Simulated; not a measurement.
# SiMo3: normal modes and further scans

The task, for SiMo3: compute the harmonic modes and trace the energy along mode 4.

Computed with an electronic-structure code (DFT PBE, scalar-relativistic, plane waves, PAW, unless a step's input says otherwise).

1 further run of the same task is left out (set aside as unsound or not needed). Runs told in other sessions of the task aren't counted.

## (1) Starting point

The structure is cubic, space group Pm-3n (No. 223). The conventional cell has a = 4.906 Å, b = 4.906 Å, c = 4.906 Å, α = 90.00°, β = 90.00°, γ = 90.00°. Around Si (site symmetry m-3) lie 12 Mo at 2.74 Å. Around Mo (site symmetry -4m2) lie 2 Mo at 2.45 Å and 4 Si at 2.74 Å.

Coordinates:

```
Si Mo
1.0
     4.90645    0.00000    0.00000
     0.00000    4.90645    0.00000
     0.00000    0.00000    4.90645
Si Mo
2 6
Direct
  0.00000 0.00000 0.00000
  0.50000 0.50000 0.50000
  0.25000 0.00000 0.50000
  0.50000 0.75000 0.00000
  0.75000 0.00000 0.50000
  0.50000 0.25000 0.00000
  0.00000 0.50000 0.75000
  0.00000 0.50000 0.25000
```

It is the result of an earlier relaxation at this level (volume 14.76 Å³/atom; gap on the mesh: none (metal)).

## (2) Zero of energy

The reference gives a free energy of -31010.3190 eV, pressure 0.02 GPa, largest force 0.000 eV/Å and gap on the mesh none (metal). It was computed beforehand with the settings of the runs below.

## (3) Zone-centre phonons by finite displacements

input.yaml reads:

```yaml
crystal:
  lattice:
    - [4.9064535172, 0.0, 0.0]
    - [0.0, 4.9064535172, 0.0]
    - [0.0, 0.0, 4.9064535172]
  atoms:
    - { symbol: Si, position: [0.0, 0.0, 0.0] }
    - { symbol: Si, position: [0.5, 0.5, 0.5] }
    - { symbol: Mo, position: [0.25, 0.0, 0.5] }
    - { symbol: Mo, position: [0.5, 0.75, 0.0] }
    - { symbol: Mo, position: [0.75, 0.0, 0.5] }
    - { symbol: Mo, position: [0.5, 0.25, 0.0] }
    - { symbol: Mo, position: [0.0, 0.5, 0.75] }
    - { symbol: Mo, position: [0.0, 0.5, 0.25] }
basis:
  ecutwfc: 420
kpoints:
  mp_grid: { grid: [8, 8, 8] }
hamiltonian:
  xc: pbe
scf:
  occupations: { method: gaussian, width: 0.15 }
output:
  eigenvalues: true
phonons:
  method: fd
  supercell: [1, 1, 1]
  amplitude: 0.02
  eigenvectors: true
  dielectric: false
```

Run with:

```
dft run input.yaml --threads 2 --pin off --max-ram 5120MiB --backend cpu --events-out ev --progress --plain --runs-dir out
```

What it wrote, cut to the lines that bear on the results:

```text
Warning: RAYON_NUM_THREADS=2 ignored (pool sized by the plan → 2); use --threads N
[...]
Pseudopotentials: kind: paw
Pseudopotential: Si, paw, valence charge 4, recommended cutoff 420 eV (normal), Si.paw
Pseudopotential: Mo, paw, valence charge 14, recommended cutoff 420 eV (normal), Mo.paw
Functional definition: PBE
[...]
Crystal: 8 atoms, lattice volume = 118.114 Å³
Basis set: ecut = 420 eV, 2325 PW (Γ), exchange–correlation on 72×72×72 points (8 copies of the dense FFT grid, shifted against one another)
Bands: 56, of which v1, the nominal top of the filled ones, is band 46 counted from 1 (45 counted from 0)
Symmetry: 48 space group operations
k-points: 35 of 512
[...]
SCF iter   1: F=—  HF=-31010.319730 eV  |F-HF|=—  |Δ(HF+E_count)|=         —  Δρ=4.79e-3  dr2=1.47e-2  ethr=1.77e-3  ⟨swp⟩=5.3  Hψ=6599  notcnv=0
[...]
Symmetry: 3 space group operations
[...]
SCF iter   7: F=-31010.316296 eV  HF=-31010.316296 eV  |F-HF|=7.28e-12  |Δ(HF+E_count)|=  2.18e-11  Δρ=9.72e-8  dr2=8.59e-12  ethr=1.00e-12  ⟨swp⟩=4.4  Hψ=45792  notcnv=0
[...]
SCF converged after 7 iterations
Free energy (F): -31010.319024 eV
[...]
E sigma→0 (E₀):  -31010.294777 eV
Entropy (-TS):   -0.048495 eV (-6.062 meV/atom)
Fermi energy:    19.508320 eV
[...]
--- Forces (eV/Å), atoms counted from 1 ---
  atom   1  Si     0.00000000     0.00000000     0.00000000
  atom   2  Si    -0.00000000    -0.00000000    -0.00000000
  atom   3  Mo    -0.00000000     0.00000000     0.00000000
  atom   4  Mo    -0.00000000     0.00000000     0.00000000
  atom   5  Mo    -0.00000000    -0.00000000     0.00000000
  atom   6  Mo     0.00000000    -0.00000000    -0.00000000
  atom   7  Mo    -0.00000000    -0.00000000    -0.00000000
  atom   8  Mo     0.00000000     0.00000000    -0.00000000
[...]
--- Band table (eV; the first three rows and the last of 35) ---
[...]
--- Phonons: 2 displaced members + reference (amplitude 0.02 Å, Σ member SCF iterations 14) ---
  symmetry images taken by strict's conditions (phonons.symmetry_images: auto; settled by no image being taken that strict refuses)
  ASR residual: 9.658e-4 → 0.000e0 eV/Å²; symmetrization residual: 3.246e-4 eV/Å²
  largest component of a force at the reference: 2.1e-17 eV/Å
  ASR residual per site (eV/Å²): 4.84e-4 4.84e-4 9.66e-4 9.66e-4 9.66e-4 9.66e-4 9.66e-4 9.66e-4
  Γ frequencies (cm⁻¹): 0.00 0.00 0.00 142.12 142.12 142.12 186.24 186.24 186.24 191.73 191.73 191.73 208.57 208.57 208.57 268.74 280.12 280.12 304.38 304.38 304.38 325.87 325.87 325.87
  density of states and harmonic sums: on the 13×13×13 q-mesh, interpolated from the force constants of a 1×1×1 supercell (no non-analytic term)
  largest difference from the sums on the solved wave vectors: F 4.72e-1 eV, S 7.30e-4 and C_V 2.58e-4 eV/K
[...]
```

Run time: 4.6 min. Hardware: 2 threads of AMD EPYC, shared host; peak memory 1.4 GiB.

The modes, lowest first (cm⁻¹, without the LO–TO term): 1: 0, 2: 0, 3: 0, 4: 142, 5: 142, 6: 142, 7: 186, 8: 186, 9: 186, 10: 192, 11: 192, 12: 192, 13: 209, 14: 209, 15: 209, 16: 269, 17: 280, 18: 280, 19: 304, 20: 304, 21: 304, 22: 326, 23: 326, 24: 326. Three modes near zero are the rigid translations.

## (4) Next: a frozen normal mode

Mode 4 of the phonon run on this cell, counted from the lowest, is frozen in: each atom moves by x times its row below, so x is the largest displacement.

```
atom     ux      uy     uz
 Si1  0.000  -0.308  0.000
 Si2  0.000  -0.308  0.000
 Mo3  0.000  -0.455  0.000
 Mo4  0.000   1.000  0.000
 Mo5  0.000  -0.455  0.000
 Mo6  0.000   1.000  0.000
 Mo7  0.000  -0.455  0.000
 Mo8  0.000  -0.455  0.000
```

## (5) x = -0.300 Å

input.yaml reads:

```yaml
crystal:
  lattice:
    - [4.9064535172, 0.0, 0.0]
    - [0.0, 4.9064535172, 0.0]
    - [0.0, 0.0, 4.9064535172]
  atoms:
    - { symbol: Si, position: [0.0, 0.0188331299, 0.0] }
    - { symbol: Si, position: [0.5, 0.5188331299, 0.5] }
    - { symbol: Mo, position: [0.25, 0.027815709, 0.5] }
    - { symbol: Mo, position: [0.5, 0.6888560395, 0.0] }
    - { symbol: Mo, position: [0.75, 0.027815709, 0.5] }
    - { symbol: Mo, position: [0.5, 0.1888560395, 0.0] }
    - { symbol: Mo, position: [0.0, 0.527815709, 0.75] }
    - { symbol: Mo, position: [0.0, 0.527815709, 0.25] }
basis:
  ecutwfc: 420
kpoints:
  mp_grid: { grid: [8, 8, 8] }
hamiltonian:
  xc: pbe
scf:
  occupations: { method: gaussian, width: 0.15 }
output:
  forces: true
  stress: true
  eigenvalues: true
```

Run with:

```
dft run input.yaml --threads 2 --pin off --max-ram 5120MiB --backend cpu --events-out ev --progress --plain --runs-dir out
```

What it wrote, cut to the lines that bear on the results:

```text
Warning: RAYON_NUM_THREADS=2 ignored (pool sized by the plan → 2); use --threads N
[...]
[... 4 set-up lines as earlier in the session ...]
[...]
Crystal: 8 atoms, lattice volume = 118.114 Å³
Basis set: ecut = 420 eV, 2325 PW (Γ), exchange–correlation on 72×72×72 points (8 copies of the dense FFT grid, shifted against one another)
Bands: 56, of which v1, the nominal top of the filled ones, is band 46 counted from 1 (45 counted from 0)
Symmetry: 8 space group operations
Space group: P42mc (ITA 105), of the structure as read, at distance tolerance 4.9e-5 Å
k-points: 75 of 512 (time reversal used)
[...]
SCF converged after 6 iterations
Free energy (F): -31009.341017 eV
[...]
E sigma→0 (E₀):  -31009.315235 eV
Entropy (-TS):   -0.051566 eV (-6.446 meV/atom)
Fermi energy:    19.402669 eV
[...]
--- Forces (eV/Å), atoms counted from 1 ---
  atom   1  Si    -0.00000000    -0.21732441     0.00000000
  atom   2  Si     0.00000000    -0.21732441     0.00000000
  atom   3  Mo    -0.05608237    -1.07382266     0.00000000
  atom   4  Mo    -0.00000000     2.36497471     0.00000000
  atom   5  Mo     0.05608237    -1.07382266     0.00000000
  atom   6  Mo     0.00000000     2.36497471     0.00000000
  atom   7  Mo    -0.00000000    -1.07382266    -0.05608237
  atom   8  Mo     0.00000000    -1.07382266     0.05608237
[...]
--- Stress (GPa, compression-positive) ---
        3.755505       0.000000       0.000000
        0.000000       1.965843       0.000000
        0.000000       0.000000       3.755505
  P = ⅓ Tr σ = 3.1590 GPa (31.590 kbar)
--- Band table (eV; the first three rows and the last of 75) ---
[...]
```

It took 51 s on 2 threads of AMD EPYC, shared host; peak memory 0.65 GiB.

## (6) Point x = 0.225 Å

input.yaml reads:

```yaml
crystal:
  lattice:
    - [4.9064535172, 0.0, 0.0]
    - [0.0, 4.9064535172, 0.0]
    - [0.0, 0.0, 4.9064535172]
  atoms:
    - { symbol: Si, position: [0.0, -0.0141248474, 0.0] }
    - { symbol: Si, position: [0.5, 0.4858751526, 0.5] }
    - { symbol: Mo, position: [0.25, -0.0208617817, 0.5] }
    - { symbol: Mo, position: [0.5, 0.7958579704, 0.0] }
    - { symbol: Mo, position: [0.75, -0.0208617817, 0.5] }
    - { symbol: Mo, position: [0.5, 0.2958579704, 0.0] }
    - { symbol: Mo, position: [0.0, 0.4791382183, 0.75] }
    - { symbol: Mo, position: [0.0, 0.4791382183, 0.25] }
basis:
  ecutwfc: 420
kpoints:
  mp_grid: { grid: [8, 8, 8] }
hamiltonian:
  xc: pbe
scf:
  occupations: { method: gaussian, width: 0.15 }
output:
  forces: true
  stress: true
  eigenvalues: true
```

Run with:

```
dft run input.yaml --threads 2 --pin off --max-ram 5120MiB --backend cpu --events-out ev --progress --plain --runs-dir out
```

What it wrote, cut to the lines that bear on the results:

```text
[...]
SCF converged after 6 iterations
Free energy (F): -31009.783243 eV
[...]
E sigma→0 (E₀):  -31009.758414 eV
Entropy (-TS):   -0.049657 eV (-6.207 meV/atom)
Fermi energy:    19.443269 eV
[...]
--- Forces (eV/Å), atoms counted from 1 ---
  atom   1  Si     0.00000000     0.16027917     0.00000000
  atom   2  Si    -0.00000000     0.16027917     0.00000000
  atom   3  Mo    -0.02976235     0.78090364     0.00000000
  atom   4  Mo    -0.00000000    -1.72209232     0.00000000
  atom   5  Mo     0.02976235     0.78090364     0.00000000
  atom   6  Mo     0.00000000    -1.72209232     0.00000000
  atom   7  Mo     0.00000000     0.78090364    -0.02976235
  atom   8  Mo     0.00000000     0.78090364     0.02976235
[...]
--- Stress (GPa, compression-positive) ---
        2.097314       0.000000       0.000000
        0.000000       1.328574       0.000000
        0.000000       0.000000       2.097314
  P = ⅓ Tr σ = 1.8411 GPa (18.411 kbar)
--- Band table (eV; the first three rows and the last of 75) ---
[...]
```

Run time: 58 s. Hardware: 2 threads of AMD EPYC, shared host; peak memory 0.65 GiB.

## (7) Point x = -0.150 Å

input.yaml reads:

```yaml
crystal:
  lattice:
    - [4.9064535172, 0.0, 0.0]
    - [0.0, 4.9064535172, 0.0]
    - [0.0, 0.0, 4.9064535172]
  atoms:
    - { symbol: Si, position: [0.0, 0.009416565, 0.0] }
    - { symbol: Si, position: [0.5, 0.509416565, 0.5] }
    - { symbol: Mo, position: [0.25, 0.0139078545, 0.5] }
    - { symbol: Mo, position: [0.5, 0.7194280198, 0.0] }
    - { symbol: Mo, position: [0.75, 0.0139078545, 0.5] }
    - { symbol: Mo, position: [0.5, 0.2194280198, 0.0] }
    - { symbol: Mo, position: [0.0, 0.5139078545, 0.75] }
    - { symbol: Mo, position: [0.0, 0.5139078545, 0.25] }
basis:
  ecutwfc: 420
kpoints:
  mp_grid: { grid: [8, 8, 8] }
hamiltonian:
  xc: pbe
scf:
  occupations: { method: gaussian, width: 0.15 }
output:
  forces: true
  stress: true
  eigenvalues: true
```

Run with:

```
dft run input.yaml --threads 2 --pin off --max-ram 5120MiB --backend cpu --events-out ev --progress --plain --runs-dir out
```

What it wrote, cut to the lines that bear on the results:

```text
Warning: RAYON_NUM_THREADS=2 ignored (pool sized by the plan → 2); use --threads N
[...]
[... 4 set-up lines as earlier in the session ...]
[...]
Crystal: 8 atoms, lattice volume = 118.114 Å³
Basis set: ecut = 420 eV, 2325 PW (Γ), exchange–correlation on 72×72×72 points (8 copies of the dense FFT grid, shifted against one another)
Bands: 56, of which v1, the nominal top of the filled ones, is band 46 counted from 1 (45 counted from 0)
[... 2 set-up lines as earlier in the session ...]
k-points: 75 of 512 (time reversal used)
[...]
SCF converged after 6 iterations
Free energy (F): -31010.086758 eV
[...]
E sigma→0 (E₀):  -31010.062488 eV
Entropy (-TS):   -0.048541 eV (-6.068 meV/atom)
Fermi energy:    19.478315 eV
[...]
--- Forces (eV/Å), atoms counted from 1 ---
  atom   1  Si    -0.00000000    -0.09859213     0.00000000
  atom   2  Si     0.00000000    -0.09859213     0.00000000
  atom   3  Mo    -0.01484105    -0.49762083     0.00000000
  atom   4  Mo    -0.00000000     1.09383941     0.00000000
  atom   5  Mo     0.01484105    -0.49762083     0.00000000
  atom   6  Mo     0.00000000     1.09383941     0.00000000
  atom   7  Mo     0.00000000    -0.49762083    -0.01484105
  atom   8  Mo     0.00000000    -0.49762083     0.01484105
[...]
--- Stress (GPa, compression-positive) ---
        0.935611       0.000000       0.000000
        0.000000       0.678099       0.000000
        0.000000       0.000000       0.935611
  P = ⅓ Tr σ = 0.8498 GPa (8.498 kbar)
--- Band table (eV; the first three rows and the last of 75) ---
[...]
```

It took 58 s on 2 threads of AMD EPYC, shared host; peak memory 0.66 GiB.

(Part 1 of 2 ends here.)
